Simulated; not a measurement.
# LiNbO₃ with one O vacancy: a line through a two-coordinate scan

One line of a two-coordinate grid on LiNbO₃ with one O vacancy (19 atoms in the cell, cell charge +2): shift of O17 across the path, along a normal is varied, at path of O17 from its site (0) to the vacancy (1), 2.591 Å = 0.167.

Method: DFT PBEsol, scalar-relativistic, plane waves, PAW.

5 further runs of the same task are left out: 5 set aside as unsound or not needed.

## 1. The starting structure

It takes space group R-3 (No. 148, trigonal). Conventional cell: a = 5.195 Å, b = 5.195 Å, c = 14.181 Å, α = 90.00°, β = 90.00°, γ = 120.00°. Li (site symmetry 3) has 6 O at 2.14 to 2.24 Å as nearest neighbours. Nb (site symmetry 3) has 6 O at 1.89 to 2.12 Å as nearest neighbours. O (site symmetry 1) has 2 Nb at 1.89 to 2.12 Å and 2 Li at 2.14 to 2.24 Å as nearest neighbours.

Coordinates:

```cif
data_structure
_symmetry_space_group_name_H-M 'P 1'
_symmetry_Int_Tables_number 1
_cell_length_a 5.5984
_cell_length_b 5.5984
_cell_length_c 5.5984
_cell_angle_alpha 55.288
_cell_angle_beta 55.288
_cell_angle_gamma 55.288
_cell_volume 110.49
loop_
_atom_site_label
_atom_site_type_symbol
_atom_site_fract_x
_atom_site_fract_y
_atom_site_fract_z
_atom_site_occupancy
Li1 Li 0.35673 0.35673 0.35673 1
Li2 Li 0.64327 0.64327 0.64327 1
Nb1 Nb 0.14442 0.14442 0.14442 1
Nb2 Nb 0.85558 0.85558 0.85558 1
O1 O 0.56109 0.95689 0.21570 1
O2 O 0.21570 0.56109 0.95689 1
O3 O 0.95689 0.21570 0.56109 1
O4 O 0.43891 0.04311 0.78430 1
O5 O 0.78430 0.43891 0.04311 1
O6 O 0.04311 0.78430 0.43891 1
```

This cell was relaxed beforehand with the same method: volume 11.05 Å³/atom, gap on the mesh 3.98 eV.

## 2. What is varied

Atoms count from 1 in the order of the input.

An atom moved over a plane that holds its own site and a neighbouring vacancy.

- path of O17 from its site (0) to the vacancy (1), 2.591 Å: 9 values from −0.167 to 1.167
- shift of O17 across the path, along a normal: 7 values from −0.9 to 0.9 Å

Nothing else is relaxed (all other atoms held at the sites of the perfect crystal). Points are written as (first, second).

## 3. Grid point (0.167, −0.9 Å)

The input, input.yaml:

```yaml
crystal:
  lattice:
    - [5.1950821957, 0.0, 0.0]
    - [0.0, 2.9993821042, -4.7271664166]
    - [0.0, 5.9987642083, 4.7271664167]
  atoms:
    - { symbol: Li, position: [0.0, 0.2865432153, 0.3567283924] }
    - { symbol: Li, position: [0.5, 0.7865432153, 0.8567283924] }
    - { symbol: Li, position: [0.0, 0.7134567847, 0.6432716076] }
    - { symbol: Li, position: [0.5, 0.2134567847, 0.1432716076] }
    - { symbol: Nb, position: [0.0, 0.7111568631, 0.1444215685] }
    - { symbol: Nb, position: [0.5, 0.2111568631, 0.6444215685] }
    - { symbol: Nb, position: [0.0, 0.2888431369, 0.8555784315] }
    - { symbol: Nb, position: [0.5, 0.7888431369, 0.3555784315] }
    - { symbol: O, position: [0.8020967884, 0.0253128181, 0.7589912829] }
    - { symbol: O, position: [0.3020967884, 0.5253128181, 0.2589912829] }
    - { symbol: O, position: [0.3273039138, 0.1547135204, 0.8883919851] }
    - { symbol: O, position: [0.3705992977, 0.852616732, 0.5862951967] }
    - { symbol: O, position: [0.8705992977, 0.352616732, 0.0862951967] }
    - { symbol: O, position: [0.1979032116, 0.9746871819, 0.2410087171] }
    - { symbol: O, position: [0.6979032116, 0.4746871819, 0.7410087171] }
    - { symbol: O, position: [0.1726960862, 0.3452864796, 0.6116080149] }
    - { symbol: O, position: [0.6107635165, 0.678590729, 0.1222519] }
    - { symbol: O, position: [0.6294007023, 0.147383268, 0.4137048033] }
    - { symbol: O, position: [0.1294007023, 0.647383268, 0.9137048033] }
total_charge: 2
basis:
  ecutwfc: 420
kpoints:
  mp_grid: { grid: [4, 4, 4] }
hamiltonian:
  xc: pbesol
  pseudopotentials: { kind: paw, paw: { folder: soft_1 } }
scf:
  occupations: { method: gaussian, width: 0.05 }
output:
  forces: true
  stress: true
  eigenvalues: true
  write_density: true
  write_potential: true
  elf: true
  volumetric_format: npy
```

Launch:

```console
dft run input.yaml --threads 4 --pin off --max-ram 8192MiB --backend cpu --events-out ev --progress --plain --runs-dir out
```

Standard output (excerpt; [...] marks lines left out):

```text
Warning: <dir> the record states the generating functional pbe (its physics header spells it `PBE`), which answers neither for hamiltonian.xc's functional nor for the pbesol family's — results may be inconsistent (PPs are generated against a specific XC)
[...]
Warning: RAYON_NUM_THREADS=4 ignored (pool sized by the plan → 4); use --threads N
[...]
Pseudopotentials: kind: paw
Pseudopotential: Li, paw, valence charge 3, recommended cutoff 420 eV (normal), <dir>
Pseudopotential: Nb, paw, valence charge 13, recommended cutoff 420 eV (normal), <dir>
Pseudopotential: O, paw, valence charge 6, recommended cutoff 420 eV (normal), <dir>
Functional definition: PBEsol
[...]
Crystal: 19 atoms, lattice volume = 220.977 Å³
Basis set: ecut = 420 eV, 4339 PW (Γ), exchange–correlation on 72×80×108 points (8 copies of the dense FFT grid, shifted against one another)
Bands: 83, of which v1, the nominal top of the filled ones, is band 64 counted from 1 (63 counted from 0)
Symmetry: 1 space group operations
Space group: P1 (ITA 1), of the structure as read, at distance tolerance 6.0e-5 Å
k-points: 36 of 64 (time reversal used)
[...]
SCF iter   1: F=—  HF=-24999.869375 eV  |F-HF|=—  |Δ(HF+E_count)|=         —  Δρ=8.87e-2  dr2=1.74e1  ethr=3.10e-3  ⟨swp⟩=5.8  Hψ=9982  notcnv=0  defer=144
[...]
SCF iter   9: F=-24996.195956 eV  HF=-24996.195956 eV  |F-HF|=1.88e-8  |Δ(HF+E_count)|=   4.29e-7  Δρ=5.86e-6  dr2=9.83e-8  ethr=7.81e-11  ⟨swp⟩=13.6  Hψ=22849  notcnv=0
[...]
SCF converged after 9 iterations
Free energy (F): -24996.195956 eV
[...]
E sigma→0 (E₀):  -24996.195956 eV
Fermi energy:    7.447703 eV
[...]
--- Forces (eV/Å), atoms counted from 1 ---
  atom   1  Li     0.39536798    -0.29854450     0.54975695
  atom   2  Li    -0.06355478    -0.26801642     0.01087500
  atom   3  Li     0.39909031     0.85545179     0.50449585
  atom   4  Li    -0.19634679     0.01992585    -0.64447405
  atom   5  Nb     1.62621105    -5.22177856    -0.10079907
  atom   6  Nb    -0.52473529     2.03194987     0.61381023
  atom   7  Nb    -0.06267871    -0.89848483     0.37592168
  atom   8  Nb    -4.00811394     2.00839425    -1.32604651
[...]
--- Stress (GPa, compression-positive) ---
        5.215478      -3.444134      -2.717933
       -3.444136       3.617899       0.472815
       -2.717937       0.472812       5.337137
  P = ⅓ Tr σ = 4.7235 GPa (47.235 kbar)
--- Band table (eV; the first three rows and the last of 36) ---
[...]
```

Wall time 45 s (4 threads of Arm Neoverse N1, shared host); peak memory 0.92 GiB.

Density in a lattice plane of the grid's cell (edges 5.60 and 7.64 Å, at 0.000 of the third edge), which holds Li and Nb.

Ten even steps from '0' (0.01 e/Å³) to '9' (8.45 e/Å³):
```
000012210001100000
000145531001100000
000355541000000000
000245420000000000
000011100000000000
000000000000120000
000000000000693000
000000000000341000
000000000000000000
000000000000000000
000000000000000000
000014200000000000
000039600000000000
000002100000000000
000000000000111000
000000000002454200
000000000014555300
000000110013554100
000000110001221000
000000000000000000
```
Columns run along the first of these edges and rows up along the second, over one cell in 18 and 20 even steps from the bottom left corner. Atoms in the plane (fractional): Li at (0.29, 0.36), Li at (0.71, 0.64), Nb at (0.71, 0.14), Nb at (0.29, 0.86).

ELF in the same plane.

Ten even steps from ' ' (0.00) to '@' (0.97):
```
      ::++**++--....++######**--    
    ..**%%++**##--::**%%%%##**::    
::..::##**..--##==..++####**--    ..
==::..++######**::  ..----::    ..--
++==..::++++==..                ::==
++==..    ....::..      --**--  ..==
::..    ::==++++--..  ..@@@@%%    ..
      ..--**##**++::  ..%%@@++      
      ..--++****==::    ....        
        ..::----::..                
                                    
        ==%%##..                    
::..    %%@@@@::    ....      ..::::
++--..  --**--    ..............::==
**==..          ......::++##++::::==
==--      ::==--::..::**######++..::
::..    ==**####++..==##==..**##::..
      ::**%%%%##**::--##**++##**..  
      --**##%%##++::..--++**++::    
      ....::----::..::------::..    
```
Columns run along the first of these edges and rows up along the second, over one cell in 18 and 20 even steps from the bottom left corner. Atoms in the plane (fractional): Li at (0.29, 0.36), Li at (0.71, 0.64), Nb at (0.71, 0.14), Nb at (0.29, 0.86).

Both are smooth fields of the valence electrons: close to the nuclei they are not physical.

The highest ELF values outside the cores: 0.87 beside O, off the lines to its neighbours, 0.7 Å from O; 0.86 in the shell around O, 0.6 Å from O; 0.86 on the O–Li line, 0.7 Å from O.

## 4. Changed: mp_grid.grid [2, 2, 2], xc lda, ecutwfc left out

input.yaml: that of step 3 with these lines changed.

```diff
@@ -26,8 +26,6 @@
 total_charge: 2
-basis:
-  ecutwfc: 420
 kpoints:
-  mp_grid: { grid: [4, 4, 4] }
+  mp_grid: { grid: [2, 2, 2] }
 hamiltonian:
-  xc: pbesol
+  xc: lda
   pseudopotentials: { kind: paw, paw: { folder: soft_1 } }
@@ -37,7 +35,3 @@
   forces: true
+  eigenvalues: true
   stress: true
-  eigenvalues: true
-  write_density: true
-  write_potential: true
-  elf: true
-  volumetric_format: npy
```

Launch:

```console
dft run input.yaml --threads 4 --pin off --max-ram 8192MiB --backend cpu --events-out ev --progress --plain --runs-dir out
```

Standard output (excerpt; [...] marks lines left out):

```text
Warning: <dir> the record states the generating functional pbe (its physics header spells it `PBE`), which answers neither for hamiltonian.xc's functional nor for the lda family's — results may be inconsistent (PPs are generated against a specific XC)
[...]
Warning: RAYON_NUM_THREADS=4 ignored (pool sized by the plan → 4); use --threads N
[...]
Pseudopotentials: kind: paw
Pseudopotential: Li, paw, valence charge 3, recommended cutoff 420 eV (normal), <dir>
Pseudopotential: Nb, paw, valence charge 13, recommended cutoff 420 eV (normal), <dir>
Pseudopotential: O, paw, valence charge 6, recommended cutoff 420 eV (normal), <dir>
Functional definition: SPW92
[...]
Crystal: 19 atoms, lattice volume = 220.977 Å³
Basis set: ecut = 420 eV, 4339 PW (Γ)
Bands: 83, of which v1, the nominal top of the filled ones, is band 64 counted from 1 (63 counted from 0)
Symmetry: 1 space group operations
Space group: P1 (ITA 1), of the structure as read, at distance tolerance 6.0e-5 Å
k-points: 8
[...]
SCF iter   1: F=—  HF=-24722.313120 eV  |F-HF|=—  |Δ(HF+E_count)|=         —  Δρ=9.03e-2  dr2=1.78e1  ethr=3.10e-3  ⟨swp⟩=5.6  Hψ=2258  notcnv=0  defer=27
[...]
SCF iter   9: F=-24717.902184 eV  HF=-24717.902184 eV  |F-HF|=3.23e-8  |Δ(HF+E_count)|=   4.36e-8  Δρ=5.23e-6  dr2=7.54e-8  ethr=7.81e-11  ⟨swp⟩=9.0  Hψ=2512  notcnv=0
[...]
SCF converged after 9 iterations
Free energy (F): -24717.902184 eV
[...]
E sigma→0 (E₀):  -24717.902184 eV
Fermi energy:    7.170662 eV
[...]
--- Forces (eV/Å), atoms counted from 1 ---
  atom   1  Li     0.40925777    -0.32448352     0.56320010
  atom   2  Li    -0.07458902    -0.29061678     0.00611602
  atom   3  Li     0.41754358     0.90501508     0.54809236
  atom   4  Li    -0.21197482     0.04666969    -0.66333499
  atom   5  Nb     1.71503794    -5.31313066    -0.08409194
  atom   6  Nb    -0.49880865     2.03458673     0.61925893
  atom   7  Nb    -0.08857040    -0.90314139     0.37182617
  atom   8  Nb    -4.13604052     1.92512389    -1.39966759
[...]
--- Stress (GPa, compression-positive) ---
        0.759840      -3.489061      -2.502213
       -3.489061      -1.051699       0.530503
       -2.502214       0.530504       1.192372
  P = ⅓ Tr σ = 0.3002 GPa (3.002 kbar)
--- Band table (eV; the first three rows and the last of 8) ---
[...]
```

It took 4.4 s on 4 threads of Arm Neoverse N1, shared host; peak memory 0.7 GiB.

```csv
run,ending,energy change,pressure (GPa),gap (eV),force (eV/Å),cycles,time
step 3,converged,-,4.7,1.41,5.55,9,45 s
variant,converged,not comparable,0.3,1.38,5.58,9,4.4 s
```

A change of functional puts the total energy on another scale; the pressure goes from 4.7 to 0.3 GPa, the gap on the mesh goes from 1.41 to 1.38 eV and the largest force goes from 5.55 to 5.58 eV/Å. The k-point mesh changed too.

## 5. Point (0.167, −0.6 Å)

input.yaml: that of step 3 with these lines changed.

```diff
@@ -22,3 +22,3 @@
     - { symbol: O, position: [0.1726960862, 0.3452864796, 0.6116080149] }
-    - { symbol: O, position: [0.6107635165, 0.678590729, 0.1222519] }
+    - { symbol: O, position: [0.639998748, 0.7235664751, 0.1340839009] }
     - { symbol: O, position: [0.6294007023, 0.147383268, 0.4137048033] }
```

Launch:

```console
dft run input.yaml --threads 4 --pin off --max-ram 8192MiB --backend cpu --events-out ev --progress --plain --runs-dir out
```

Standard output (excerpt; [...] marks lines left out):

```text
Warning: <dir> the record states the generating functional pbe (its physics header spells it `PBE`), which answers neither for hamiltonian.xc's functional nor for the pbesol family's — results may be inconsistent (PPs are generated against a specific XC)
[...]
Warning: RAYON_NUM_THREADS=4 ignored (pool sized by the plan → 4); use --threads N
[...]
Pseudopotentials: kind: paw
Pseudopotential: Li, paw, valence charge 3, recommended cutoff 420 eV (normal), <dir>
Pseudopotential: Nb, paw, valence charge 13, recommended cutoff 420 eV (normal), <dir>
Pseudopotential: O, paw, valence charge 6, recommended cutoff 420 eV (normal), <dir>
Functional definition: PBEsol
[...]
Crystal: 19 atoms, lattice volume = 220.977 Å³
Basis set: ecut = 420 eV, 4339 PW (Γ), exchange–correlation on 72×80×108 points (8 copies of the dense FFT grid, shifted against one another)
Bands: 83, of which v1, the nominal top of the filled ones, is band 64 counted from 1 (63 counted from 0)
Symmetry: 1 space group operations
[...]
SCF iter  10: F=-24997.256302 eV  HF=-24997.256302 eV  |F-HF|=3.56e-9  |Δ(HF+E_count)|=   4.18e-8  Δρ=1.77e-6  dr2=8.03e-9  ethr=7.81e-11  ⟨swp⟩=7.0  Hψ=15518  notcnv=0
[...]
SCF converged after 10 iterations
Free energy (F): -24997.256302 eV
[...]
E sigma→0 (E₀):  -24997.256302 eV
Fermi energy:    7.391079 eV
[...]
--- Forces (eV/Å), atoms counted from 1 ---
  atom   1  Li     0.39413448    -0.32541579     0.60826446
  atom   2  Li    -0.08783515    -0.31401546    -0.10237049
  atom   3  Li     0.41662312     0.88874643     0.52369586
  atom   4  Li    -0.17937653     0.00281716    -0.53233971
  atom   5  Nb     3.70510234    -5.04098419    -0.30900248
  atom   6  Nb    -0.49055957     1.82017803     0.58083617
  atom   7  Nb     0.05160287    -1.00123597     0.27423325
  atom   8  Nb    -5.29913758     3.46650644    -0.39898395
[...]
--- Stress (GPa, compression-positive) ---
        7.864821      -3.119767      -2.630997
       -3.119771       6.223828       1.479536
       -2.631001       1.479534       5.324629
  P = ⅓ Tr σ = 6.4711 GPa (64.711 kbar)
--- Band table (eV; the first three rows and the last of 36) ---
[...]
```

It took 51 s on 4 threads of Arm Neoverse N1, shared host; peak memory 0.92 GiB.

Density in a lattice plane of the grid's cell (edges 5.20 and 7.64 Å, at 0.711 of the third edge), which holds Li and Nb and O.

Ten even steps from ' ' (0.01 e/Å³) to '@' (8.77 e/Å³):
```
  ::==::..                      
  --++--..                      
  ......        ::              
                                
                                
::                              
@@==                          ==
==..                          ..
                                
                                
                ..              
            ..::==--..          
            ..==++==..          
            ..--==--..          
....            ......        ..
++==..            ::--::..  ::==
++++--          ..==%%**::..--++
++==::            --**++::..::++
::..                ....      ..
  ......                        
```
Columns run along the first of these edges and rows up along the second, over one cell in 16 and 20 even steps from the bottom left corner. Atoms in the plane (fractional): Li at (0.00, 0.64), Nb at (0.00, 0.14), O at (0.64, 0.13).

ELF in the same plane.

Ten even steps from '0' (0.00) to '9' (0.97):
```
7878861000000015
8878860031000015
7888730373000003
3566300020010000
0000000000010000
6300022100000003
9800366520000018
9501577752000007
1002677763100000
0002454321000000
0000111344200000
0000014778620000
0011115777720100
1112223676412111
7411232232354236
7751121137776257
0572000288457365
5761000388677367
6422200168887225
3577630015663001
```
Columns run along the first of these edges and rows up along the second, over one cell in 16 and 20 even steps from the bottom left corner. Atoms in the plane (fractional): Li at (0.00, 0.64), Nb at (0.00, 0.14), O at (0.64, 0.13).

Both are smooth fields of the valence electrons: close to the nuclei they are not physical.

Outside the cores ELF peaks at 0.86 in the shell around O, 0.6 Å from O; 0.85 beside O, off the lines to its neighbours, 0.7 Å from O; 0.85 on the O–Li line, 0.7 Å from O.

## 6. A run with other settings

input.yaml: that of step 5 with these lines changed.

```diff
@@ -29,3 +29,3 @@
 kpoints:
-  mp_grid: { grid: [4, 4, 4] }
+  mp_grid: { grid: [4, 3, 5] }
 hamiltonian:
@@ -35,9 +35,6 @@
   occupations: { method: gaussian, width: 0.05 }
+  max_iter: 100
 output:
   forces: true
+  eigenvalues: true
   stress: true
-  eigenvalues: true
-  write_density: true
-  write_potential: true
-  elf: true
-  volumetric_format: npy
```

Launch:

```console
dft run input.yaml --threads 4 --pin off --max-ram 8192MiB --backend cpu --events-out ev --progress --plain --runs-dir out
```

Standard output (excerpt; [...] marks lines left out):

```text
Warning: <dir> the record states the generating functional pbe (its physics header spells it `PBE`), which answers neither for hamiltonian.xc's functional nor for the pbesol family's — results may be inconsistent (PPs are generated against a specific XC)
[...]
Warning: RAYON_NUM_THREADS=4 ignored (pool sized by the plan → 4); use --threads N
[...]
Pseudopotentials: kind: paw
Pseudopotential: Li, paw, valence charge 3, recommended cutoff 420 eV (normal), <dir>
Pseudopotential: Nb, paw, valence charge 13, recommended cutoff 420 eV (normal), <dir>
Pseudopotential: O, paw, valence charge 6, recommended cutoff 420 eV (normal), <dir>
Functional definition: PBEsol
[...]
Crystal: 19 atoms, lattice volume = 220.977 Å³
Basis set: ecut = 420 eV, 4339 PW (Γ), exchange–correlation on 72×80×108 points (8 copies of the dense FFT grid, shifted against one another)
Bands: 83, of which v1, the nominal top of the filled ones, is band 64 counted from 1 (63 counted from 0)
Symmetry: 1 space group operations
[...]
SCF iter  10: F=-24997.255786 eV  HF=-24997.255786 eV  |F-HF|=3.60e-9  |Δ(HF+E_count)|=   4.25e-8  Δρ=1.76e-6  dr2=8.01e-9  ethr=7.81e-11  ⟨swp⟩=4.0  Hψ=7171  notcnv=0
[...]
SCF converged after 10 iterations
Free energy (F): -24997.255786 eV
[...]
E sigma→0 (E₀):  -24997.255786 eV
Fermi energy:    7.391241 eV
[...]
--- Forces (eV/Å), atoms counted from 1 ---
  atom   1  Li     0.39415673    -0.32549985     0.60830754
  atom   2  Li    -0.08783763    -0.31402779    -0.10233012
  atom   3  Li     0.41659926     0.88888085     0.52371155
  atom   4  Li    -0.17940409     0.00288988    -0.53238551
  atom   5  Nb     3.70575318    -5.04077531    -0.30926772
  atom   6  Nb    -0.49015559     1.82063696     0.58033929
  atom   7  Nb     0.05104997    -1.00148408     0.27491738
  atom   8  Nb    -5.29977340     3.46666099    -0.39893699
[...]
--- Stress (GPa, compression-positive) ---
        7.864818      -3.118828      -2.630836
       -3.118831       6.223827       1.478274
       -2.630841       1.478272       5.327190
  P = ⅓ Tr σ = 6.4719 GPa (64.719 kbar)
--- Band table (eV; the first three rows and the last of 31) ---
[...]
```

Wall time 31 s (4 threads of Arm Neoverse N1, shared host); peak memory 0.86 GiB.

## 7. A look at that input

The run converged and reported no error, with warnings (pseudo functional mismatch). Its log warns: «<dir> the record states the generating functional pbe (its physics header spells it `PBE`) ...»

The suspect setting: kpoints.mp_grid.grid is [4, 3, 5]. What could go wrong: uneven k-mesh. No harm here: the energy lies within 1 meV an atom of the sound run's.

The way back: set kpoints.mp_grid.grid to [4, 4, 4].

```csv
run,ending,energy change,pressure (GPa),gap (eV),force (eV/Å),cycles,time
step 5,converged,0,6.5,1.66,6.34,10,51 s
altered,converged,0.0 meV/atom,6.5,1.66,6.35,10,31 s
```

Changing the k-point mesh hardly moves the energy: 0.0 meV/atom.

## 8. The run at (0.167, −0.3 Å)

input.yaml: that of step 5 with these lines changed.

```diff
@@ -22,3 +22,3 @@
     - { symbol: O, position: [0.1726960862, 0.3452864796, 0.6116080149] }
-    - { symbol: O, position: [0.639998748, 0.7235664751, 0.1340839009] }
+    - { symbol: O, position: [0.6692339795, 0.7685422212, 0.1459159018] }
     - { symbol: O, position: [0.6294007023, 0.147383268, 0.4137048033] }
```

Launch:

```console
dft run input.yaml --threads 4 --pin off --max-ram 8192MiB --backend cpu --events-out ev --progress --plain --runs-dir out
```

Standard output (excerpt; [...] marks lines left out):

```text
[...]
SCF converged after 9 iterations
Free energy (F): -24997.533900 eV
[...]
E sigma→0 (E₀):  -24997.533900 eV
Fermi energy:    7.377802 eV
[...]
--- Forces (eV/Å), atoms counted from 1 ---
  atom   1  Li     0.38314293    -0.35169996     0.66231774
  atom   2  Li    -0.12241810    -0.35425125    -0.18094452
  atom   3  Li     0.42265686     0.91561092     0.54655963
  atom   4  Li    -0.16105082    -0.00459261    -0.45009114
  atom   5  Nb     7.35771410    -5.31464874     0.06254832
  atom   6  Nb    -0.41899182     1.67766808     0.49470932
  atom   7  Nb     0.18069441    -1.06178645     0.14618655
  atom   8  Nb    -6.39845207     4.11841691     0.60721604
[...]
--- Stress (GPa, compression-positive) ---
       12.799931      -3.512525      -1.793467
       -3.512528       7.247906       2.346815
       -1.793471       2.346814       5.620245
  P = ⅓ Tr σ = 8.5560 GPa (85.560 kbar)
--- Band table (eV; the first three rows and the last of 36) ---
[...]
```

It took 45 s on 4 threads of Arm Neoverse N1, shared host; peak memory 0.92 GiB.

(Continued in part 2 of 2.)
